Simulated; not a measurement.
# V2O5: field gradients as cell or settings change, part 3 of 4

More tests of how the quadrupolar parameters of V2O5 respond to changes of cell, atoms or settings. The cell is a COD entry. Its positions were relaxed in an earlier run. Planned: ions relaxed at fixed cell; functional r2SCAN at the relaxed positions; a check of lower_state_search with grid; a check of hubbard with ecutrho_ratio with kind.

DFT, PBE, plane-wave PAW, default files, scalar-relativistic, as far as a step names no other. The steps go on from the part before.

**4. Trying other settings (scf.lower_state_search = light, kpoints.mp_grid.grid = [3, 9, 10])**

input.yaml

```yaml
crystal:
  lattice:
    - [11.48, 0.0, 0.0]
    - [0.0, 4.36, 0.0]
    - [0.0, 0.0, 3.555]
  atoms:
    - { symbol: V, position: [0.1485837062, 0.1147106203, -0.0185843341] }
    - { symbol: V, position: [0.3514162938, 0.8852893797, 0.4814156659] }
    - { symbol: V, position: [0.8514162938, 0.1147106203, -0.0185843341] }
    - { symbol: V, position: [0.6485837062, 0.8852893797, 0.4814156659] }
    - { symbol: O, position: [0.0, 0.0019411873, -0.0185403691] }
    - { symbol: O, position: [0.5, 0.9980588127, 0.4814596309] }
    - { symbol: O, position: [0.1449713713, 0.4780156606, 0.9814158911] }
    - { symbol: O, position: [0.3550286287, 0.5219843394, 0.4814158911] }
    - { symbol: O, position: [0.8550286287, 0.4780156606, 0.9814158911] }
    - { symbol: O, position: [0.6449713713, 0.5219843394, 0.4814158911] }
    - { symbol: O, position: [0.1807924298, 0.0060177787, 0.4814386275] }
    - { symbol: O, position: [0.3192075702, 0.9939822213, 0.9814386275] }
    - { symbol: O, position: [0.8192075702, 0.0060177787, 0.4814386275] }
    - { symbol: O, position: [0.6807924298, 0.9939822213, 0.9814386275] }
kpoints:
  mp_grid: { grid: [3, 9, 10] }
scf:
  occupations: { method: fermi_dirac, width: 0.02 }
  lower_state_search: light
hamiltonian:
  xc: pbe
  pseudopotentials: { kind: paw }
output:
  forces: true
  stress: true
  populations: true
  efg:
    quadrupole_moments_barn: { V: -0.052, O: -0.02558 }
    contact_densities: true
  write_density: true
  write_potential: true
  elf: true
  volumetric_format: npy
```

The run is started by

```bash
$ dft run input.yaml --threads 4 --pin off --max-ram 8192MiB --backend cpu --events-out ev --progress --plain --runs-dir out
```

Log:

```text
Warning: RAYON_NUM_THREADS=4 ignored (pool sized by the plan → 4); use --threads N
Engine: dft, aarch64-unknown-linux-gnu
Pseudopotentials: kind: paw
Pseudopotential: V, paw, valence charge 13, recommended cutoff 420 eV (normal), V.paw
Pseudopotential: O, paw, valence charge 6, recommended cutoff 420 eV (normal), O.paw
Functional definition: PBE
  parameter kappa = 0.804
  parameter beta = 0.06672455060314922
  exchange = pbe_x(kappa = kappa, mu = beta*pi^2/3)
  correlation = pbe_c(beta = beta)
Crystal: 14 atoms, lattice volume = 177.938 Å³
Basis set: ecut = 420 eV, 3467 PW (Γ), exchange–correlation on 160×60×48 points (8 copies of the dense FFT grid, shifted against one another)
Bands: 70, of which v1, the nominal top of the filled ones, is band 56 counted from 1 (55 counted from 0)
Symmetry: 4 space group operations
Space group: Pmn21 (ITA 31), of the structure as read, at distance tolerance 5.6e-5 Å
k-points: 60 of 270 (time reversal used)
Non-local potential: V, projectors of the file, l = 0: 3, l = 1: 2, l = 2: 3, l = 3: 1
Non-local potential: O, projectors of the file, l = 0: 2, l = 1: 2, l = 2: 1
PAW form: soft (Blöchl's): semilocal exchange-correlation on the pseudo side does not see the compensation charge
PAW one-centre angular grid: V, 590 points (default); XC on 64 Gauss nodes
PAW one-centre angular grid: O, 110 points (default); XC on 64 Gauss nodes
Initial density: superposition of atomic densities (neutral atoms: chi_scale 0, normalization atom), corrected by the library's trained network
Initial wavefunctions: pseudopotential atomic-orbital guess
Functional: x = pbe(κ = 0.804, μ = 0.2195149727645171), c = pbe(β = 0.06672455060314922)
SCF iter   1: F=—  HF=-17331.289255 eV  |F-HF|=—  |Δ(HF+E_count)|=         —  Δρ=8.07e-3  dr2=1.41e-1  ethr=1.77e-3  ⟨swp⟩=5.2  Hψ=14517  notcnv=0  defer=178
preconditioner: auto → Resta (q_TF=auto, 2.526 Å⁻¹)  ε∞=7.7  [insulator: Δε(μ)=1.895 eV  Ē_g=9.618 eV  σ=0.020 eV  W_gap=1.00  n_scr=48 (ndim 8)  ℏωp=24.9 eV  f_vac=0.163  D(μ)=0.00/eV (n_scr^D=0)  ε∞_Penn≈7.7]
SCF iter   2: F=—  HF=-17331.289317 eV  |F-HF|=—  |Δ(HF+E_count)|=   6.18e-5  Δρ=9.03e-3  dr2=1.25e-1  ethr=1.26e-4  ⟨swp⟩=2.0  Hψ=6656  notcnv=0  defer=483
SCF iter   3: F=—  HF=-17331.276090 eV  |F-HF|=—  |Δ(HF+E_count)|=   1.32e-2  Δρ=2.73e-3  dr2=1.23e-2  ethr=1.11e-4  ⟨swp⟩=2.0  Hψ=5822  notcnv=0  defer=483
SCF iter   4: F=—  HF=-17331.276046 eV  |F-HF|=—  |Δ(HF+E_count)|=   4.39e-5  Δρ=1.18e-3  dr2=3.09e-3  ethr=1.10e-5  ⟨swp⟩=2.0  Hψ=5871  notcnv=0  defer=483
SCF iter   5: F=—  HF=-17331.275847 eV  |F-HF|=—  |Δ(HF+E_count)|=   1.99e-4  Δρ=3.54e-4  dr2=2.79e-4  ethr=2.76e-6  ⟨swp⟩=2.0  Hψ=5520  notcnv=0  defer=483
SCF iter   6: F=—  HF=-17331.275919 eV  |F-HF|=—  |Δ(HF+E_count)|=   7.17e-5  Δρ=2.15e-4  dr2=1.04e-4  ethr=2.49e-7  ⟨swp⟩=2.0  Hψ=5844  notcnv=0  defer=483
SCF iter   7: F=—  HF=-17331.275928 eV  |F-HF|=—  |Δ(HF+E_count)|=   9.04e-6  Δρ=7.89e-5  dr2=1.33e-5  ethr=9.33e-8  ⟨swp⟩=2.0  Hψ=5904  notcnv=0  defer=483
SCF iter   8: F=—  HF=-17331.275982 eV  |F-HF|=—  |Δ(HF+E_count)|=   5.43e-5  Δρ=3.07e-5  dr2=1.84e-6  ethr=1.18e-8  ⟨swp⟩=2.0  Hψ=7128  notcnv=0  defer=483
SCF iter   9: F=—  HF=-17331.275984 eV  |F-HF|=—  |Δ(HF+E_count)|=   1.46e-6  Δρ=8.60e-6  dr2=1.63e-7  ethr=1.65e-9  ⟨swp⟩=2.0  Hψ=5454  notcnv=0  defer=483
SCF iter  10: F=-17331.275984 eV  HF=-17331.275984 eV  |F-HF|=3.75e-10  |Δ(HF+E_count)|=   1.74e-7  Δρ=3.40e-6  dr2=2.61e-8  ethr=8.93e-11  ⟨swp⟩=12.5  Hψ=25954  notcnv=0
SCF 1 converged in 10 iterations: F = -17331.275984 eV  dr2 = 2.61e-8
SCF converged after 10 iterations
Free energy (F): -17331.275984 eV
Harris-Foulkes:  -17331.275984 eV  (|F-HF|=3.75e-10)
Internal energy: -17331.275984 eV  (E = F + TS)
E sigma→0 (E₀):  -17331.275984 eV
Fermi energy:    5.211855 eV
--- Per-component energies (eV) ---
  E_band       = -1406.984618
  E_kinetic    = 3087.425760
  E_local      = -11138.425030  (includes V_loc(G=0)·N_el)
  E_nonlocal   = 274.826597
  E_hartree    = 4545.227303
  E_xc         = -1255.103929
  E_vxc        = -1596.273039  (∫ρ·V_xc dr)
  E_paw        = -6016.708181  (= ΣΔE_a)
  E_vpaw       = -1125.003761  (= ΣTr[D̂ρ^β])
  E_aug_tail   = 0.025085  (compensation charges beyond the density's cutoff)
  E_ewald      = -6828.543588
  E_smearing   = -0.000000  (= −TS)
  E_closure    = -0.000000  (closes the sum)
  Σ components = -17331.275984   (vs F -17331.275984, Δ=0.00e0)
--- Forces (eV/Å), atoms counted from 1 ---
  atom   1  V     -0.01707083     0.00682474     0.00062567
  atom   2  V      0.01707083    -0.00682474     0.00062567
  atom   3  V      0.01707083     0.00682474     0.00062567
  atom   4  V     -0.01707083    -0.00682474     0.00062567
  atom   5  O     -0.00000000     0.00255430    -0.00015858
  atom   6  O      0.00000000    -0.00255430    -0.00015858
  atom   7  O      0.00031149    -0.00570047     0.00004033
  atom   8  O     -0.00031149     0.00570047     0.00004033
  atom   9  O     -0.00031149    -0.00570047     0.00004033
  atom  10  O      0.00031149     0.00570047     0.00004033
  atom  11  O     -0.00286411     0.00246021    -0.00058474
  atom  12  O      0.00286411    -0.00246021    -0.00058474
  atom  13  O      0.00286411     0.00246021    -0.00058474
  atom  14  O     -0.00286411    -0.00246021    -0.00058474
  max |Σ_I F_I| component: 7.90e-6 eV/Å
--- Stress (GPa, compression-positive) ---
        4.084097      -0.000000      -0.000000
       -0.000000       2.840316       0.000000
       -0.000000       0.000000       3.045770
  P = ⅓ Tr σ = 3.3234 GPa (33.234 kbar)
--- PAW observables at the nuclei: V_zz in 10²¹ V/m², potentials from the cell's mean, atoms counted from 1 ---
  atom   1  V  V_zz =    -0.722044   η = 0.7056   by run symmetry: allowed   C_q = +0.9079 MHz
            electrostatic potential = -2685.304553 V   contact ρ = 66017.873505 e/Å³
  atom   2  V  V_zz =    -0.722044   η = 0.7056   by run symmetry: allowed   C_q = +0.9079 MHz
            electrostatic potential = -2685.304553 V   contact ρ = 66017.873505 e/Å³
  atom   3  V  V_zz =    -0.722044   η = 0.7056   by run symmetry: allowed   C_q = +0.9079 MHz
            electrostatic potential = -2685.304553 V   contact ρ = 66017.873505 e/Å³
  atom   4  V  V_zz =    -0.722044   η = 0.7056   by run symmetry: allowed   C_q = +0.9079 MHz
            electrostatic potential = -2685.304553 V   contact ρ = 66017.873505 e/Å³
  atom   5  O  V_zz =    -5.912192   η = 0.0067   by run symmetry: allowed   C_q = +3.6568 MHz
            electrostatic potential = -620.188672 V   contact ρ = 2158.794292 e/Å³
  atom   6  O  V_zz =    -5.912192   η = 0.0067   by run symmetry: allowed   C_q = +3.6568 MHz
            electrostatic potential = -620.188672 V   contact ρ = 2158.794292 e/Å³
  atom   7  O  V_zz =    -1.201578   η = 0.6814   by run symmetry: allowed   C_q = +0.7432 MHz
            electrostatic potential = -620.179954 V   contact ρ = 2162.273039 e/Å³
  atom   8  O  V_zz =    -1.201578   η = 0.6814   by run symmetry: allowed   C_q = +0.7432 MHz
            electrostatic potential = -620.179954 V   contact ρ = 2162.273039 e/Å³
  atom   9  O  V_zz =    -1.201578   η = 0.6814   by run symmetry: allowed   C_q = +0.7432 MHz
            electrostatic potential = -620.179954 V   contact ρ = 2162.273039 e/Å³
  atom  10  O  V_zz =    -1.201578   η = 0.6814   by run symmetry: allowed   C_q = +0.7432 MHz
            electrostatic potential = -620.179954 V   contact ρ = 2162.273039 e/Å³
  atom  11  O  V_zz =    -5.021136   η = 0.6988   by run symmetry: allowed   C_q = +3.1057 MHz
            electrostatic potential = -620.112129 V   contact ρ = 2157.424002 e/Å³
  atom  12  O  V_zz =    -5.021136   η = 0.6988   by run symmetry: allowed   C_q = +3.1057 MHz
            electrostatic potential = -620.112129 V   contact ρ = 2157.424002 e/Å³
  atom  13  O  V_zz =    -5.021136   η = 0.6988   by run symmetry: allowed   C_q = +3.1057 MHz
            electrostatic potential = -620.112129 V   contact ρ = 2157.424002 e/Å³
  atom  14  O  V_zz =    -5.021136   η = 0.6988   by run symmetry: allowed   C_q = +3.1057 MHz
            electrostatic potential = -620.112129 V   contact ρ = 2157.424002 e/Å³
--- Band table (eV; the first three rows and the last of 60) ---
  k-point 0: bands = ["-59.6556", "-59.6537", "-59.6431", "-59.6412", "-33.6748", "-33.6722", "-33.6659", "-33.6599", "-33.5973", "-33.5420", "-33.5096", "-33.4833", "-33.4806", "-33.4569", "-33.4438", "-33.4411", "-13.3441", "-13.2090", "-12.2504", "-12.1359", "-12.0506", "-11.9757", "-11.5881", "-11.5799", "-11.4362", "-11.4059", "-0.1197", "-0.1065", "-0.0812", "0.0432", "0.1926", "0.6708", "1.3400", "1.3886", "1.6061", "1.6605", "1.9265", "1.9826", "2.1506", "2.2420", "2.2987", "2.3314", "2.3534", "2.4317", "2.4400", "2.5453", "2.5900", "2.7428", "2.8156", "3.2438", "3.2970", "3.3223", "3.3834", "3.5222", "3.6087", "3.7127", "6.1050", "6.2583", "7.5579", "7.6604", "7.6735", "7.8214", "8.0662", "8.3040", "8.5289", "8.8122", "8.8234", "9.0008", "9.0753", "9.3159"]
  k-point 1: bands = ["-59.6551", "-59.6532", "-59.6432", "-59.6413", "-33.6742", "-33.6716", "-33.6655", "-33.6596", "-33.5968", "-33.5423", "-33.5176", "-33.4909", "-33.4824", "-33.4536", "-33.4489", "-33.4453", "-13.2821", "-13.1452", "-12.2225", "-12.1070", "-12.0470", "-11.9696", "-11.5810", "-11.5725", "-11.4426", "-11.4090", "-0.2636", "-0.2626", "-0.0495", "0.0695", "0.2436", "0.7027", "1.4053", "1.4182", "1.6217", "1.6233", "1.6724", "1.7533", "2.1597", "2.2596", "2.3082", "2.3237", "2.3554", "2.4370", "2.4884", "2.4969", "2.5126", "2.8040", "2.8273", "3.1922", "3.2147", "3.3948", "3.4408", "3.5865", "3.7052", "3.7144", "6.1745", "6.3360", "7.5994", "7.6200", "7.6586", "7.8956", "8.0135", "8.3229", "8.3684", "8.4638", "8.4914", "8.7069", "9.0987", "9.2714"]
  k-point 2: bands = ["-59.6537", "-59.6518", "-59.6436", "-59.6417", "-33.6724", "-33.6699", "-33.6645", "-33.6590", "-33.5955", "-33.5441", "-33.5363", "-33.5119", "-33.4825", "-33.4618", "-33.4549", "-33.4512", "-13.1089", "-12.9665", "-12.1629", "-12.0388", "-12.0320", "-11.9532", "-11.5622", "-11.5525", "-11.4620", "-11.4193", "-0.5164", "-0.5000", "0.0333", "0.1377", "0.2875", "0.8061", "1.2163", "1.3229", "1.3918", "1.4556", "1.5740", "1.5900", "2.0930", "2.2614", "2.2644", "2.3422", "2.3529", "2.3904", "2.4058", "2.5342", "2.5558", "2.8132", "2.8265", "2.9373", "3.1095", "3.5189", "3.5325", "3.6518", "3.8057", "3.8365", "6.3334", "6.5255", "7.5432", "7.6082", "7.6243", "7.8432", "7.9298", "7.9820", "8.2079", "8.2099", "8.3282", "8.3751", "9.1132", "9.1294"]
  k-point 59: bands = ["-59.6472", "-59.6472", "-59.6453", "-59.6453", "-33.6688", "-33.6688", "-33.6659", "-33.6659", "-33.5872", "-33.5872", "-33.5585", "-33.5585", "-33.4881", "-33.4881", "-33.4631", "-33.4631", "-12.2816", "-12.2816", "-12.1470", "-12.1470", "-11.8820", "-11.8820", "-11.4357", "-11.4357", "-11.3948", "-11.3948", "-0.3787", "-0.3787", "-0.1853", "-0.1853", "0.1429", "0.1429", "0.5956", "0.5956", "0.6651", "0.6651", "0.7092", "0.7092", "1.1912", "1.1912", "1.4508", "1.4508", "1.6655", "1.6655", "2.1164", "2.1164", "2.7215", "2.7215", "3.4958", "3.4958", "3.9101", "3.9101", "4.2203", "4.2203", "4.2718", "4.2718", "6.7285", "6.7285", "7.3970", "7.3970", "7.9974", "7.9974", "8.1114", "8.1114", "8.3674", "8.3674", "8.5255", "8.5255", "9.5791", "9.5791"]
--- Löwdin populations: 14 sites ---
  site symbol       q [e]
     0      V     11.6013
     1      V     11.6013
     2      V     11.6013
     3      V     11.6013
     4      O      6.5436
     5      O      6.5436
     6      O      6.3675
     7      O      6.3675
     8      O      6.3675
     9      O      6.3675
    10      O      6.6644
    11      O      6.6644
    12      O      6.6644
    13      O      6.6644
  spilling = 0.003393 (of n_electrons = 112.000000)
```

Wall time 34 s (4 threads of Arm Neoverse V2, shared host); peak memory 0.89 GiB.

At the end: gap on the mesh 1.83 eV, largest force 0.018 eV/Å, pressure 3.3 GPa.

What changed since step 2 (V_zz in 10²¹ V/m²):

| site | atoms | V_zz, PBE relaxed | V_zz, new settings | η, PBE relaxed | η, new settings |
| --- | --- | --- | --- | --- | --- |
| V | 1, 2, 3, … | -0.72 | -0.72 | 0.70 | 0.71 |
| O5 | 5, 6 | -5.91 | -5.91 | 0.01 | 0.01 |
| O7 | 7, 8, 9, … | -1.20 | -1.20 | 0.68 | 0.68 |
| O11 | 11, 12, 13, … | -5.02 | -5.02 | 0.70 | 0.70 |

The sizes of the gradients above 0.15 moved by less than 0.1 % at any site. The free energy stayed within 0.1 meV/atom.

(Part 3 of 4 ends here.)
